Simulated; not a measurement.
A run of the program:

input.yaml

```yaml
crystal:
  lattice:
    - [0.0, 3.21828661, 3.21828661]
    - [3.21828661, 0.0, 3.21828661]
    - [3.21828661, 3.21828661, 0.0]
  atoms:
    - { symbol: Ta, position: [0.5, 0.5, 0.5] }
    - { symbol: Ta, position: [0.75, 0.75, 0.75] }
    - { symbol: Ta, position: [0.25, 0.25, 0.25] }
    - { symbol: Ru, position: [0.0, 0.0, 0.0] }
hamiltonian:
  xc: pbesol
  pseudopotentials: { kind: paw }
kpoints:
  mp_grid: { grid: [7, 7, 7] }
scf:
  occupations: { method: fermi_dirac, width: 0.05 }
output:
  forces: true
  stress: true
  eigenvalues: true
relax:
  f_tol: 0.01
  max_steps: 40
  cell: { stress_tol: 0.05 }
```

Potentials or basis: built-in PAW.

The run is started by

```bash
$ dft run input.yaml --threads 2 --pin off --max-ram 5632MiB --backend cpu --events-out ev --progress --plain --runs-dir out
```

Hardware: 2 threads of Arm Neoverse V2, with other jobs on the host.

**Question.** How long does it take, and how much memory?

**Answer.** Wall time 7 s on 2 threads of Arm Neoverse V2 (shared host), peak memory 0.38 GiB. Counts: scf iterations 35, plane waves 1243, k points 20, bands 33, ion steps 5.
